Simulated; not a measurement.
# Ag3Au: a listed cell, distorted in several ways

Aim: see how energy, forces, stress and gap of Ag3Au answer to further strains and shifts, distortions that keep the symmetry, other functionals. Nothing is relaxed unless a step says so.

Computed with an electronic-structure code (DFT PBEsol, scalar-relativistic, plane waves, PAW, unless a step's input says otherwise).

## Step 1: The system as given

The structure is cubic, space group Pm-3m (No. 221). Conventional cell: a = 4.111 Å, b = 4.111 Å, c = 4.111 Å, α = 90.00°, β = 90.00°, γ = 90.00°. Ag (site symmetry 4/mmm) is surrounded by 8 Ag at 2.91 Å and 4 Au at 2.91 Å. Au (site symmetry m-3m) has 12 Ag at 2.91 Å as nearest neighbours.

Coordinates:

```cif
data_structure
_symmetry_space_group_name_H-M 'Pm-3m'
_symmetry_Int_Tables_number 221
_cell_length_a 4.1111
_cell_length_b 4.1111
_cell_length_c 4.1111
_cell_angle_alpha 90.000
_cell_angle_beta 90.000
_cell_angle_gamma 90.000
_cell_volume 69.48
loop_
_atom_site_label
_atom_site_type_symbol
_atom_site_symmetry_multiplicity
_atom_site_Wyckoff_symbol
_atom_site_fract_x
_atom_site_fract_y
_atom_site_fract_z
_atom_site_occupancy
Ag1 Ag 3 c 0.50000 0.00000 0.50000 1
Au1 Au 1 a 0.00000 0.00000 0.00000 1
```

The structure comes from the Materials Project (structure only).

## Step 2: Another functional, on a distorted cell: r2SCAN

Against the listed cell: strain xx, yy, zz, yz, xz, xy = +3.0, +3.0, +3.0, +0.0, +0.0, +0.0 %.

Contents of input.yaml:

```yaml
crystal:
  lattice:
    - [4.2345493288, 0.0, 0.0]
    - [0.0, 4.2345493288, 0.0]
    - [0.0, 0.0, 4.2345493288]
  atoms:
    - { symbol: Ag, position: [0.5, 0.0, 0.5] }
    - { symbol: Ag, position: [0.0, 0.5, 0.5] }
    - { symbol: Ag, position: [0.5, 0.5, 0.0] }
    - { symbol: Au, position: [0.0, 0.0, 0.0] }
basis:
  ecutwfc: 500
kpoints:
  mp_grid: { grid: [10, 10, 10] }
hamiltonian:
  xc: r2scan
scf:
  occupations: { method: gaussian, width: 0.1 }
output:
  forces: true
  stress: true
  eigenvalues: true
  populations: true
```

The run is started by

```
> dft run input.yaml --threads 1 --pin off --max-ram 1331MiB --backend cpu --events-out ev --progress --plain --runs-dir out
```

Standard output, shortened:

```text
Warning: RAYON_NUM_THREADS=1 ignored (pool sized by the plan → 1); use --threads N
[...]
Pseudopotentials: kind: paw
Pseudopotential: Ag, paw, valence charge 19, recommended cutoff 500 eV (meta_gga), Ag.paw
Pseudopotential: Au, paw, valence charge 19, recommended cutoff 500 eV (meta_gga), Au.paw
Functional definition: r2SCAN
[...]
Crystal: 4 atoms, lattice volume = 75.931 Å³
Basis set: ecut = 500 eV, 1935 PW (Γ), exchange–correlation on 128×128×128 points (64 copies of the dense FFT grid, shifted against one another)
Bands: 46, of which v1, the nominal top of the filled ones, is band 38 counted from 1 (37 counted from 0)
Symmetry: 48 space group operations
Space group: Pm-3m (ITA 221), of the structure as read, at distance tolerance 4.2e-5 Å
k-points: 56 of 1000
[...]
SCF iter   1: F=—  HF=-35975.411846 eV  |F-HF|=—  |Δ(HF+E_count)|=         —  Δρ=1.24e-2  dr2=1.28e-1  dr2_τ=8.41e-3  ethr=1.77e-3  ⟨swp⟩=5.9  Hψ=8337  notcnv=0  defer=49
[...]
SCF iter   9: F=-35975.387349 eV  HF=-35975.387349 eV  |F-HF|=3.22e-9  |Δ(HF+E_count)|=   1.93e-8  Δρ=1.92e-6  dr2=3.77e-9  dr2_τ=1.11e-10  ethr=1.32e-10  ⟨swp⟩=9.2  Hψ=10346  notcnv=0
[...]
SCF converged after 9 iterations
Free energy (F): -35975.387349 eV
[...]
E sigma→0 (E₀):  -35975.383876 eV
Entropy (-TS):   -0.006947 eV (-1.737 meV/atom)
Fermi energy:    15.698399 eV
[...]
--- Forces (eV/Å), atoms counted from 1 ---
  atom   1  Ag     0.00000000    -0.00000000    -0.00000000
  atom   2  Ag     0.00000000     0.00000000    -0.00000000
  atom   3  Ag     0.00000000    -0.00000000    -0.00000000
  atom   4  Au    -0.00000000    -0.00000000     0.00000000
[...]
--- Stress (GPa, compression-positive) ---
       -8.041469      -0.000000       0.000000
       -0.000000      -8.041469       0.000000
        0.000000       0.000000      -8.041469
  P = ⅓ Tr σ = -8.0415 GPa (-80.415 kbar)
--- Band table (eV; the first three rows and the last of 56) ---
[...]
--- Löwdin populations: 4 sites ---
  site symbol       q [e]
     0     Ag     18.8452
     1     Ag     18.8452
     2     Ag     18.8452
     3     Au     19.0264
  spilling = 0.005762 (of n_electrons = 76.000000)
```

It took 44 s on 1 thread of an x86-64 CPU, shared host; peak memory 0.61 GiB.

Site by site:

```tsv
atom	Löwdin electrons
Ag1	18.85
Ag2	18.85
Ag3	18.85
Au4	19.03
```

The Löwdin counts miss 0.44 of the 76 electrons, which the atomic orbitals do not span, so they are no charges.

## Step 3: A distortion that keeps the symmetry

Against the listed cell: strain xx, yy, zz, yz, xz, xy = +4.0, +4.0, +4.0, +0.0, +0.0, +0.0 %.

input.yaml: that of step 2 with these lines changed.

```diff
@@ -2,5 +2,5 @@
   lattice:
-    - [4.2345493288, 0.0, 0.0]
-    - [0.0, 4.2345493288, 0.0]
-    - [0.0, 0.0, 4.2345493288]
+    - [4.2744269328, 0.0, 0.0]
+    - [0.0, 4.2744269328, 0.0]
+    - [0.0, 0.0, 4.2744269328]
   atoms:
@@ -11,3 +11,3 @@
 basis:
-  ecutwfc: 500
+  ecutwfc: 420
 kpoints:
@@ -15,3 +15,3 @@
 hamiltonian:
-  xc: r2scan
+  xc: pbesol
 scf:
```

The run is started by

```
> dft run input.yaml --threads 1 --pin off --max-ram 1331MiB --backend cpu --events-out ev --progress --plain --runs-dir out
```

Standard output, shortened:

```text
Warning: RAYON_NUM_THREADS=1 ignored (pool sized by the plan → 1); use --threads N
[...]
[... 1 set-up line as earlier in the session ...]
Pseudopotential: Ag, paw, valence charge 19, recommended cutoff 420 eV (normal), Ag.paw
Pseudopotential: Au, paw, valence charge 19, recommended cutoff 420 eV (normal), Au.paw
Functional definition: PBEsol
[...]
Crystal: 4 atoms, lattice volume = 78.097 Å³
Basis set: ecut = 420 eV, 1551 PW (Γ), exchange–correlation on 60×60×60 points (8 copies of the dense FFT grid, shifted against one another)
Bands: 46, of which v1, the nominal top of the filled ones, is band 38 counted from 1 (37 counted from 0)
[... 1 set-up line as earlier in the session ...]
Space group: Pm-3m (ITA 221), of the structure as read, at distance tolerance 4.3e-5 Å
k-points: 56 of 1000
[...]
SCF converged after 7 iterations
Free energy (F): -35573.467677 eV
[...]
E sigma→0 (E₀):  -35573.464061 eV
Entropy (-TS):   -0.007232 eV (-1.808 meV/atom)
Fermi energy:    14.903277 eV
[...]
--- Forces (eV/Å), atoms counted from 1 ---
  atom   1  Ag     0.00000000    -0.00000000     0.00000000
  atom   2  Ag     0.00000000    -0.00000000     0.00000000
  atom   3  Ag     0.00000000    -0.00000000    -0.00000000
  atom   4  Au    -0.00000000     0.00000000     0.00000000
[...]
--- Stress (GPa, compression-positive) ---
      -13.093678       0.000000       0.000000
        0.000000     -13.093678       0.000000
        0.000000       0.000000     -13.093678
  P = ⅓ Tr σ = -13.0937 GPa (-130.937 kbar)
--- Band table (eV; the first three rows and the last of 56) ---
[...]
--- Löwdin populations: 4 sites ---
  site symbol       q [e]
     0     Ag     18.8438
     1     Ag     18.8438
     2     Ag     18.8438
     3     Au     18.9827
  spilling = 0.006395 (of n_electrons = 76.000000)
```

It took 22 s on 1 thread of an x86-64 CPU, shared host; peak memory 0.44 GiB.

By site:

```tsv
atom	Löwdin electrons
Ag1	18.84
Ag2	18.84
Ag3	18.84
Au4	18.98
```

The Löwdin counts miss 0.49 of the 76 electrons, which the atomic orbitals do not span, so they are no charges.

## Step 4: A distortion of lower symmetry

Against the listed cell: strain xx, yy, zz, yz, xz, xy = +2.9, +2.9, +2.9, -2.0, +2.0, +2.0 %.

input.yaml: that of step 3 with these lines changed.

```diff
@@ -2,5 +2,5 @@
   lattice:
-    - [4.2744269328, 0.0, 0.0]
-    - [0.0, 4.2744269328, 0.0]
-    - [0.0, 0.0, 4.2744269328]
+    - [4.2303971247, 0.082221864, 0.082221864]
+    - [0.082221864, 4.2303971247, -0.082221864]
+    - [0.082221864, -0.082221864, 4.2303971247]
   atoms:
@@ -13,3 +13,3 @@
 kpoints:
-  mp_grid: { grid: [10, 10, 10] }
+  mp_grid: { grid: [9, 9, 9] }
 hamiltonian:
@@ -22,2 +22 @@
   eigenvalues: true
-  populations: true
```

The run is started by

```
> dft run input.yaml --threads 1 --pin off --max-ram 1331MiB --backend cpu --events-out ev --progress --plain --runs-dir out
```

Standard output, shortened:

```text
Warning: RAYON_NUM_THREADS=1 ignored (pool sized by the plan → 1); use --threads N
[...]
[... 4 set-up lines as earlier in the session ...]
[...]
Crystal: 4 atoms, lattice volume = 75.621 Å³
Basis set: ecut = 420 eV, 1471 PW (Γ), exchange–correlation on 60×60×60 points (8 copies of the dense FFT grid, shifted against one another)
Bands: 46, of which v1, the nominal top of the filled ones, is band 38 counted from 1 (37 counted from 0)
Symmetry: 12 space group operations
Space group: R-3m (ITA 166), of the structure as read, at distance tolerance 4.2e-5 Å
k-points: 85 of 729
[...]
SCF iter   1: F=—  HF=-35573.659608 eV  |F-HF|=—  |Δ(HF+E_count)|=         —  Δρ=9.44e-3  dr2=6.60e-2  ethr=1.77e-3  ⟨swp⟩=5.6  Hψ=12547  notcnv=0  defer=64
[...]
SCF iter   7: F=-35573.642454 eV  HF=-35573.642454 eV  |F-HF|=9.12e-9  |Δ(HF+E_count)|=   3.76e-8  Δρ=4.93e-6  dr2=1.92e-8  ethr=1.32e-10  ⟨swp⟩=8.7  Hψ=16024  notcnv=0
[...]
SCF converged after 7 iterations
Free energy (F): -35573.642454 eV
[...]
E sigma→0 (E₀):  -35573.640091 eV
Entropy (-TS):   -0.004725 eV (-1.181 meV/atom)
Fermi energy:    15.564096 eV
[...]
--- Forces (eV/Å), atoms counted from 1 ---
  atom   1  Ag     0.00000000    -0.00000000     0.00000000
  atom   2  Ag    -0.00000000    -0.00000000     0.00000000
  atom   3  Ag    -0.00000000    -0.00000000     0.00000000
  atom   4  Au    -0.00000000     0.00000000    -0.00000000
[...]
--- Stress (GPa, compression-positive) ---
      -11.182469      -0.866585      -0.866585
       -0.866585     -11.182469       0.866585
       -0.866585       0.866585     -11.182469
  P = ⅓ Tr σ = -11.1825 GPa (-111.825 kbar)
--- Band table (eV; the first three rows and the last of 85) ---
[...]
```

It took 27 s on 1 thread of an x86-64 CPU, shared host; peak memory 0.5 GiB.

## Step 5: Results

```
step                                             case  energy (meV/atom)  pressure (GPa)  largest force (eV/Å)  gap on the mesh (eV)
   2  another functional, on a distorted cell: r2SCAN                n/a            -8.0                  0.00                  0.00
   3             a distortion that keeps the symmetry               +0.0           -13.1                  0.00                  0.00
   4                   a distortion of lower symmetry             -44.0*           -11.2                  0.00                  0.00
```

Energies are counted from step 3, with the smearing taken to zero; a star marks another k mesh, which can shift energies by itself, so starred rows don't rank against the others. Other atoms or functionals have another zero of energy (n/a). A gap of 0.00 means none on the mesh at this level.

What this shows: The distorted cells of the listed formula and level show no gap on the mesh. The runs treat Au without spin-orbit coupling.
